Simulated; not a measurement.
# AlGaH (quartet): correlated methods under varied settings at scale of all distances = 1.510

What do other methods and options give for AlGaH (quartet) at this geometry, and how long do they take?

Method: the settings change from run to run; program: unnamed code, Gaussian basis.

12 further runs of the same task are left out: 9 that didn't finish, 3 set aside as unsound or not needed.

**1. The geometry**

The geometry derives from a PBE0/def2-TZVP stationary point (not a proven minimum). All distances are scaled together. No spin-orbit coupling is included. The filled d shell of Ga may be among the frozen orbitals whatever the setting's name suggests; the logs give the count.

3 atoms, charge 0, spin multiplicity 4.

Atoms are counted from 1 here; the program's logs count them from 0.

No contacts short enough for the rule that draws bonds.

Coordinates:

```xyz
3
AlGaH
Al    0.0000    0.0000    3.1083
Ga    0.0000    0.0000   -0.3773
H     0.0000    0.0000   -2.7310
```

**2. HF/6-31G**

in.yaml reads:

```yaml
crystal:
  periodic: [false, false, false]
  atoms:
    - {symbol: Al, position_ang: [0.000000, 0.000000, 3.108335]}
    - {symbol: Ga, position_ang: [0.000000, 0.000000, -0.377349]}
    - {symbol: H, position_ang: [0.000000, 0.000000, -2.730986]}
basis:
  gaussian: {orbitals: 6-31G}
magnetization: {spin_polarized: false, initial_magnetization: 3}
hamiltonian: {xc: hf, pseudopotentials: {relativity: none}}
output: {orbitals: {seedname: orbitals}}
```

Command:

```
dft run in.yaml --threads 1 --pin off --events-out ev --progress --plain --max-ram 2393MiB
```

The log of the run:

```text
Functional definition: HF
  name "HF"
  cite "Fock, Z. Phys. 61, 126 (1930) doi:10.1007/BF01340294"
  parent pbe
  exchange = exact_x
  correlation = 0
420 factors; integrals over basis functions are off by at most 4.2e-4 eV
mean field evaluation 1: about -58918.2937 eV, gradient 4.2e0 eV
mean field evaluation 2: about -58918.3057 eV, gradient 4.2e0 eV
mean field evaluation 4: about -58918.8438 eV, gradient 1.3e0 eV
mean field evaluation 8: about -58918.9050 eV, gradient 2.8e-1 eV
mean field evaluation 16: about -58918.9059 eV, gradient 4.2e-4 eV
mean field evaluation 32: about -58919.3870 eV, gradient 2.5e-1 eV
mean field evaluation 64: about -58919.3897 eV, gradient 3.4e-2 eV
mean field evaluation 96: about -58919.3830 eV, gradient 2.3e-1 eV
mean field evaluation 128: about -58919.3792 eV, gradient 2.6e-1 eV
mean field evaluation 160: about -58919.3804 eV, gradient 6.6e-3 eV
mean field evaluation 192: about -58918.4471 eV, gradient 5.0e0 eV
mean field evaluation 224: about -58919.3826 eV, gradient 1.0e-1 eV
mean field evaluation 256: about -58918.9059 eV, gradient 8.9e-6 eV
mean field evaluation 288: about -58913.8005 eV, gradient 7.1e0 eV
mean field evaluation 320: about -58909.4153 eV, gradient 1.0e1 eV
mean field evaluation 352: about -58919.3862 eV, gradient 8.5e-2 eV
mean field -58919.40198375 eV, -2165.2480858979 hartree, gradient 2.5e-6 eV, S^2 3.750000; 10 other end points of the search recorded, 0 dependent functions left out
reference -58919.40198375 eV, -2165.2480858979 hartree; 24, 21 occupied and 20, 23 virtual orbitals, 420 factors
Total energy: -58919.40198375 eV, -2165.2480858979 hartree
```

It took 2.2 s on 1 thread of Arm Neoverse V2, shared host.

**3. HF/6-31G***

in.yaml reads:

```yaml
crystal:
  periodic: [false, false, false]
  atoms:
    - {symbol: Al, position_ang: [0.000000, 0.000000, 3.108335]}
    - {symbol: Ga, position_ang: [0.000000, 0.000000, -0.377349]}
    - {symbol: H, position_ang: [0.000000, 0.000000, -2.730986]}
basis:
  gaussian: {orbitals: "6-31G*"}
magnetization: {spin_polarized: true, initial_magnetization: 3}
hamiltonian: {xc: hf}
scf: {lower_state_search: off}
output: {orbitals: {seedname: orbitals}}
```

Launched as before.

The log of the run:

```text
Functional definition: HF
  name "HF"
  cite "Fock, Z. Phys. 61, 126 (1930) doi:10.1007/BF01340294"
  parent pbe
  exchange = exact_x
  correlation = 0
these checks for a lower state are left out or cut short: stability, starts, cluster_reference, orbital_swaps, neighbouring_geometries, increment
508 factors; integrals over basis functions are off by at most 3.6e-4 eV
mean field evaluation 1: about -58919.7537 eV, gradient 4.6e0 eV
mean field evaluation 2: about -58919.7697 eV, gradient 4.6e0 eV
mean field evaluation 4: about -58920.3636 eV, gradient 9.0e-1 eV
mean field evaluation 8: about -58920.3871 eV, gradient 1.1e-1 eV
mean field evaluation 16: about -58920.3885 eV, gradient 4.4e-3 eV
mean field -58920.90564625 eV, -2165.3033444754 hartree, gradient 2.8e-6 eV, S^2 3.816344; 0 other end points of the search recorded, 0 dependent functions left out
reference -58920.90564625 eV, -2165.3033444754 hartree; 24, 21 occupied and 32, 35 virtual orbitals, 508 factors
Total energy: -58920.90564625 eV, -2165.3033444754 hartree
Checks for a lower state left out: stability, starts, cluster_reference, orbital_swaps, neighbouring_geometries, increment
```

It took 0.6 s on 1 thread of Arm Neoverse V2, shared host.

From the report: ⟨S²⟩ of the determinant 3.816 (pure quartet: 3.75).

**4. CISD/def2-SVP**

in.yaml reads:

```yaml
crystal:
  periodic: [false, false, false]
  atoms:
    - {symbol: Al, position_ang: [0.000000, 0.000000, 3.108335]}
    - {symbol: Ga, position_ang: [0.000000, 0.000000, -0.377349]}
    - {symbol: H, position_ang: [0.000000, 0.000000, -2.730986]}
basis:
  gaussian: {orbitals: def2-SVP}
magnetization: {spin_polarized: false, initial_magnetization: 3}
correlation: {active_space: {ras: {orbitals: [2, 3, 31], electrons: 7, max_holes: 2, max_particles: 2}, fixed_orbitals: true}}
```

Launched as before.

The log of the run (excerpt; [...] marks lines left out):

```text
Functional definition: HF
  name "HF"
  cite "Fock, Z. Phys. 61, 126 (1930) doi:10.1007/BF01340294"
  parent pbe
[...]
528 factors; integrals over basis functions are off by at most 1.0e-3 eV
[...]
mean field -58919.70207956 eV, -2165.2591142153 hartree, gradient 4.2e-6 eV, S^2 3.750000; 24 other end points of the search recorded, 0 dependent functions left out
reference -58919.70207956 eV, -2165.2591142153 hartree; 24, 21 occupied and 31, 34 virtual orbitals, 528 factors
state -58922.36257957 eV, -2165.3568857873 hartree
Total energy: -58922.36257957 eV, -2165.3568857873 hartree
```

Wall time 6.5 s (1 thread of Arm Neoverse V2, shared host).

From the report: 14,802 determinants.

**5. CASSCF(7,6)/6-31G**

in.yaml reads:

```yaml
crystal:
  periodic: [false, false, false]
  atoms:
    - {symbol: Al, position_ang: [0.000000, 0.000000, 3.108335]}
    - {symbol: Ga, position_ang: [0.000000, 0.000000, -0.377349]}
    - {symbol: H, position_ang: [0.000000, 0.000000, -2.730986]}
basis:
  gaussian: {orbitals: 6-31G}
magnetization: {spin_polarized: false, initial_magnetization: 3}
correlation: {active_space: {window: {electrons: 7, orbitals: 6}}}
```

Launched as before.

The log of the run (excerpt; [...] marks lines left out):

```text
Functional definition: HF
  name "HF"
  cite "Fock, Z. Phys. 61, 126 (1930) doi:10.1007/BF01340294"
  parent pbe
[...]
420 factors; integrals over basis functions are off by at most 4.2e-4 eV
[...]
mean field -58919.40198375 eV, -2165.2480858979 hartree, gradient 4.9e-6 eV, S^2 3.750000; 23 other end points of the search recorded, 0 dependent functions left out
reference -58919.40198375 eV, -2165.2480858979 hartree; 24, 21 occupied and 20, 23 virtual orbitals, 420 factors
state -58919.84693240 eV, -2165.2644374590 hartree
[...]
Total energy: -58919.84693240 eV, -2165.2644374590 hartree
```

Wall time 15 s (1 thread of Arm Neoverse V2, shared host).

From the report: 90 determinants; active occupations 2.00, 1.94, 1.00, 1.00, 1.00, 0.06.

**6. CCSDT on ROHF/6-31G**

in.yaml: that of step 5 with these lines changed.

```diff
@@ -9,2 +9,2 @@
 magnetization: {spin_polarized: false, initial_magnetization: 3}
-correlation: {active_space: {window: {electrons: 7, orbitals: 6}}}
+correlation: {method: ccsdt, electrons: outside_noble_gas}
```

The command is unchanged.

The log of the run (excerpt; [...] marks lines left out):

```text
Functional definition: HF
  name "HF"
  cite "Fock, Z. Phys. 61, 126 (1930) doi:10.1007/BF01340294"
  parent pbe
[...]
718 factors; integrals over basis functions are off by at most 1.1e-7 eV
[...]
mean field -58919.40220874 eV, -2165.2480941658 hartree, gradient 4.5e-9 eV, S^2 3.750000; 25 other end points of the search recorded, 0 dependent functions left out
[...]
determinant -58919.40220874 eV, -2165.2480941658 hartree, with singles and doubles -58921.28486438 eV, -2165.3172804848 hartree
determinant -58919.38068851 eV, -2165.2473033120 hartree, with singles and doubles -58921.33842773 eV, -2165.3192489014 hartree
determinant -58919.11437859 eV, -2165.2375166032 hartree, with singles and doubles -58920.91961394 eV, -2165.3038577785 hartree
determinant -58918.90618710 eV, -2165.2298657068 hartree, with singles and doubles -58921.34820245 eV, -2165.3196081159 hartree
[...]
determinant -58919.11437859 eV, -2165.2375166032 hartree, with singles and doubles -58920.91603582 eV, -2165.3037262850 hartree
determinant -58918.90618710 eV, -2165.2298657068 hartree, with singles and doubles -58921.35567153 eV, -2165.3198825995 hartree
determinant -58916.61938386 eV, -2165.1458272379 hartree, with singles and doubles -58920.89898277 eV, -2165.3030995970 hartree
[...]
19 core orbitals not correlated: weight in the atoms' cores, before any rotation towards them, 0.999 or more for the frozen orbitals, at most 0.000 for the correlated occupied ones
reference -58918.90618710 eV, -2165.2298657068 hartree; 5, 2 occupied and 20, 23 virtual orbitals, 718 factors
second order -1.51533273 eV of doubles, -0.04235983 eV of singles
cycle   1  -1.97707495 eV  change   -5.3e-1 eV  update   1.1e-1
[...]
cycle  26  -2.59464525 eV  change    5.7e-8 eV  update   5.7e-7
WARN: these amplitudes may be one of several solutions (largest doubles amplitude 0.36, level shift 0.88 eV)
Total energy: -58921.50083235 eV, -2165.3252171610 hartree
```

It took 15 s on 1 thread of Arm Neoverse V2, shared host.

From the report: correlation -2.5946 eV; T1 0.053; largest double amplitude 0.36. The report flags that the cluster equations may have other roots.

**7. MRCISD+Q(relaxed)(7,7)/STO-3G**

in.yaml: that of step 6 with these lines changed.

```diff
@@ -7,4 +7,4 @@
 basis:
-  gaussian: {orbitals: 6-31G}
+  gaussian: {orbitals: STO-3G}
 magnetization: {spin_polarized: false, initial_magnetization: 3}
-correlation: {method: ccsdt, electrons: outside_noble_gas}
+correlation: {method: fic_mrcisd_q_relaxed, electrons: valence, active_space: {window: {electrons: 7, orbitals: 7}, states: [{multiplicity: 4, weights: [1, 0.5]}]}}
```

Same command.

The log of the run (excerpt; [...] marks lines left out):

```text
Functional definition: HF
  name "HF"
  cite "Fock, Z. Phys. 61, 126 (1930) doi:10.1007/BF01340294"
  parent pbe
[...]
350 factors; integrals over basis functions are off by at most 3.4e-8 eV
[...]
mean field -58243.05415172 eV, -2140.3927615157 hartree, gradient 2.6e-6 eV, S^2 3.750000; 14 other end points of the search recorded, 0 dependent functions left out
reference -58243.05415172 eV, -2140.3927615157 hartree; 24, 21 occupied and 4, 7 virtual orbitals, 350 factors
state -58244.66530562 eV, -2140.4519703294 hartree
state -58244.66530562 eV, -2140.4519703294 hartree
contracted CI cycle   1: correlation 0.00000000 eV, 0.0000000000 hartree, residual 4.72e0 eV
contracted CI cycle   2: correlation -1.07725435 eV, -0.0395883673 hartree, residual 1.06e0 eV
contracted CI cycle   3: correlation -1.12704662 eV, -0.0414181993 hartree, residual 3.37e-1 eV
[...]
contracted CI cycle  47: correlation -0.80977277 eV, -0.0297586004 hartree, residual 4.61e-3 eV
contracted CI cycle  48: correlation -0.80977617 eV, -0.0297587252 hartree, residual 1.69e-2 eV
contracted CI cycle  49: correlation -0.80977290 eV, -0.0297586054 hartree, residual 3.69e-3 eV
contracted CI cycle  50: correlation -0.80977329 eV, -0.0297586194 hartree, residual 1.76e-3 eV
state -58242.60266219 eV, -2140.3761695814 hartree; corrected -58243.47963295 eV, -2140.4083976625 hartree
state -58244.66530562 eV, -2140.4519703294 hartree; corrected -58245.87043731 eV, -2140.4962581023 hartree
state -58244.66530562 eV, -2140.4519703294 hartree; corrected -58245.87043731 eV, -2140.4962581023 hartree
[...]
the orbitals are reached from a further start. From the first start the search ends at -58244.21529457 eV, -2140.4354327282 hartree
an earlier search ended where averaged states of different weights were degenerate, so these states were given the mean of their weights and the orbitals were optimised with it
Total energy: -58245.87043731 eV, -2140.4962581023 hartree
```

It took 15 s on 1 thread of Arm Neoverse V2, shared host.

From the report: 110 determinants; active occupations (of the averaged states) 1.76, 1.50, 1.50, 1.00, 1.00, 0.24, 0.00.

**8. MP2 on UHF/STO-3G**

in.yaml reads:

```yaml
crystal:
  periodic: [false, false, false]
  atoms:
    - {symbol: Al, position_ang: [0.000000, 0.000000, 3.108335]}
    - {symbol: Ga, position_ang: [0.000000, 0.000000, -0.377349]}
    - {symbol: H, position_ang: [0.000000, 0.000000, -2.730986]}
basis:
  gaussian: {orbitals: STO-3G}
magnetization: {spin_polarized: true, initial_magnetization: 3}
correlation: {method: mp2, electrons: valence}
```

Same command.

The log of the run (excerpt; [...] marks lines left out):

```text
Functional definition: HF
  name "HF"
  cite "Fock, Z. Phys. 61, 126 (1930) doi:10.1007/BF01340294"
  parent pbe
[...]
273 factors; integrals over basis functions are off by at most 1.1e-4 eV
[...]
mean field -58244.08087704 eV, -2140.4304929751 hartree, gradient 1.6e-6 eV, S^2 4.381823; 11 other end points of the search recorded, 0 dependent functions left out
14 core orbitals not correlated: weight in the atoms' cores, before any rotation towards them, 0.999 or more for the frozen orbitals, at most 0.001 for the correlated occupied ones
reference -58244.08087704 eV, -2140.4304929751 hartree; 10, 7 occupied and 4, 7 virtual orbitals, 273 factors
second order -0.73304856 eV of doubles, -0.00000000 eV of singles
Total energy: -58244.81392559 eV, -2140.4574320127 hartree
```

Wall time 0.84 s (1 thread of Arm Neoverse V2, shared host).

From the report: ⟨S²⟩ of the determinant 4.382 (pure quartet: 3.75). The determinant is far from a pure spin state, so its energy mixes those of several spin states (harmless only where they are near-degenerate, as at dissociation).

**9. MP2 on UHF/STO-3G**

in.yaml: that of step 8 with these lines changed.

```diff
@@ -10 +10,2 @@
 correlation: {method: mp2, electrons: valence}
+output: {forces: true}
```

The command is unchanged.

The log of the run (excerpt; [...] marks lines left out):

```text
Functional definition: HF
  name "HF"
  cite "Fock, Z. Phys. 61, 126 (1930) doi:10.1007/BF01340294"
  parent pbe
[...]
273 factors; integrals over basis functions are off by at most 1.1e-4 eV
[...]
mean field -58244.08087704 eV, -2140.4304929751 hartree, gradient 1.6e-6 eV, S^2 4.381823; 11 other end points of the search recorded, 0 dependent functions left out
14 core orbitals not correlated: weight in the atoms' cores, before any rotation towards them, 0.999 or more for the frozen orbitals, at most 0.001 for the correlated occupied ones
reference -58244.08087704 eV, -2140.4304929751 hartree; 10, 7 occupied and 4, 7 virtual orbitals, 273 factors
second order -0.73304856 eV of doubles, -0.00000000 eV of singles
[...]
Total energy: -58244.81392559 eV, -2140.4574320127 hartree
Atom 0 at     0.000000     0.000000     3.108335 Å, force     0.000000     0.000000    -2.161087 eV/Å
Atom 1 at     0.000000     0.000000    -0.377349 Å, force    -0.000000    -0.000000     0.102749 eV/Å
Atom 2 at     0.000000     0.000000    -2.730986 Å, force     0.000000     0.000000     2.058337 eV/Å
Dipole moment:    -0.000000    -0.000000     2.570146 e Å
```

It took 0.96 s on 1 thread of Arm Neoverse V2, shared host.

From the report: ⟨S²⟩ of the determinant 4.382 (pure quartet: 3.75). The determinant is far from a pure spin state, so its energy mixes those of several spin states (harmless only where they are near-degenerate, as at dissociation).

**10. CCSDT(Q) on ROHF/cc-pVDZ**

in.yaml reads:

```yaml
crystal:
  periodic: [false, false, false]
  atoms:
    - {symbol: Al, position_ang: [0.000000, 0.000000, 3.108335]}
    - {symbol: Ga, position_ang: [0.000000, 0.000000, -0.377349]}
    - {symbol: H, position_ang: [0.000000, 0.000000, -2.730986]}
basis:
  gaussian: {orbitals: cc-pVDZ}
magnetization: {spin_polarized: false, initial_magnetization: 3}
correlation: {method: ccsdt_q, electrons: outside_noble_gas}
output: {forces: true}
```

The command is unchanged.

The log of the run (excerpt; [...] marks lines left out):

```text
Functional definition: HF
  name "HF"
  cite "Fock, Z. Phys. 61, 126 (1930) doi:10.1007/BF01340294"
  parent pbe
[...]
938 factors; integrals over basis functions are off by at most 2.7e-7 eV
[...]
mean field -58927.90317656 eV, -2165.5604989713 hartree, gradient 6.3e-8 eV, S^2 3.750000; 24 other end points of the search recorded, 0 dependent functions left out
[...]
determinant -58927.90317656 eV, -2165.5604989713 hartree, with singles and doubles -58930.82524633 eV, -2165.6678830546 hartree
determinant -58927.85781827 eV, -2165.5588320848 hartree, with singles and doubles -58930.81217465 eV, -2165.6674026792 hartree
determinant -58927.59050182 eV, -2165.5490083866 hartree, with singles and doubles -58930.47816979 eV, -2165.6551282269 hartree
determinant -58927.40553968 eV, -2165.5422111532 hartree, with singles and doubles -58930.74890501 eV, -2165.6650775628 hartree
[...]
19 core orbitals not correlated: weight in the atoms' cores, before any rotation towards them, 1.000 or more for the frozen orbitals, at most 0.000 for the correlated occupied ones
reference -58927.40553968 eV, -2165.5422111532 hartree; 5, 2 occupied and 26, 29 virtual orbitals, 938 factors
second order -2.33548945 eV of doubles, -0.06471082 eV of singles
cycle   1  -2.91516235 eV  change   -6.4e-1 eV  update   1.2e-1
[...]
cycle  26  -3.65546388 eV  change    6.5e-8 eV  update   4.0e-7
perturbative correction -0.02071013 eV, -0.0007610832 hartree
WARN: these amplitudes may be one of several solutions (largest doubles amplitude 0.39, level shift 0.72 eV)
[...]
Total energy: -58931.08171369 eV, -2165.6773080561 hartree
Atom 0 at     0.000000     0.000000     3.108335 Å, force    -0.000000     0.000000    -0.745881 eV/Å
Atom 1 at     0.000000     0.000000    -0.377349 Å, force     0.000000    -0.000000     0.124886 eV/Å
Atom 2 at     0.000000     0.000000    -2.730986 Å, force    -0.000000     0.000000     0.620995 eV/Å
Dipole moment:    -0.000000    -0.000000     0.046620 e Å
```

Wall time 53 s (1 thread of Arm Neoverse V2, shared host); peak memory 0.45 GiB.

From the report: correlation -3.6762 eV; T1 0.053; largest double amplitude 0.39. The report flags that the cluster equations may have other roots.

**11. All runs side by side**

Where basis and cores are those of an earlier FCI/6-31G run (-58921.5147 eV), and the state is the same kind, the miss against it is given. † marks a result that the program doubts.

```
                                                 level         correlated  functions  energy (eV)  from FCI (meV)    time
                                              HF/6-31G                            44  -58919.4020                   2.2 s
                                             HF/6-31G*                            56  -58920.9056                   0.6 s
                                         CISD/def2-SVP  outside noble gas         55  -58922.3626                   6.5 s
                                     CASSCF(7,6)/6-31G                            44  -58919.8469          1667.8    15 s
                                 CCSDT on ROHF/6-31G †  outside noble gas         44  -58921.5008            13.9    15 s
MRCISD+Q(relaxed)(7,7)/STO-3G (mean of several states)            valence         28  -58245.8704                    15 s
                                     MP2 on UHF/STO-3G            valence         28  -58244.8139                  0.84 s
                                     MP2 on UHF/STO-3G            valence         28  -58244.8139                  0.96 s
                            CCSDT(Q) on ROHF/cc-pVDZ †  outside noble gas         50  -58931.0817                    53 s
```

**12. Summary of results**

| quantity | value |
| --- | --- |
| runs | 9 |
| quickest | HF/6-31G*, 0.6 s |
| slowest | CCSDT(Q) on ROHF/cc-pVDZ †, 53 s |

Total energies in different bases, with other cores or another treatment of relativity can't be set against each other. CCSDT(Q) on ROHF/cc-pVDZ † took 88 times as long as HF/6-31G*; the jobs differ in more than the method. Hartree-Fock, CASSCF and CASCI lack dynamic correlation by design.
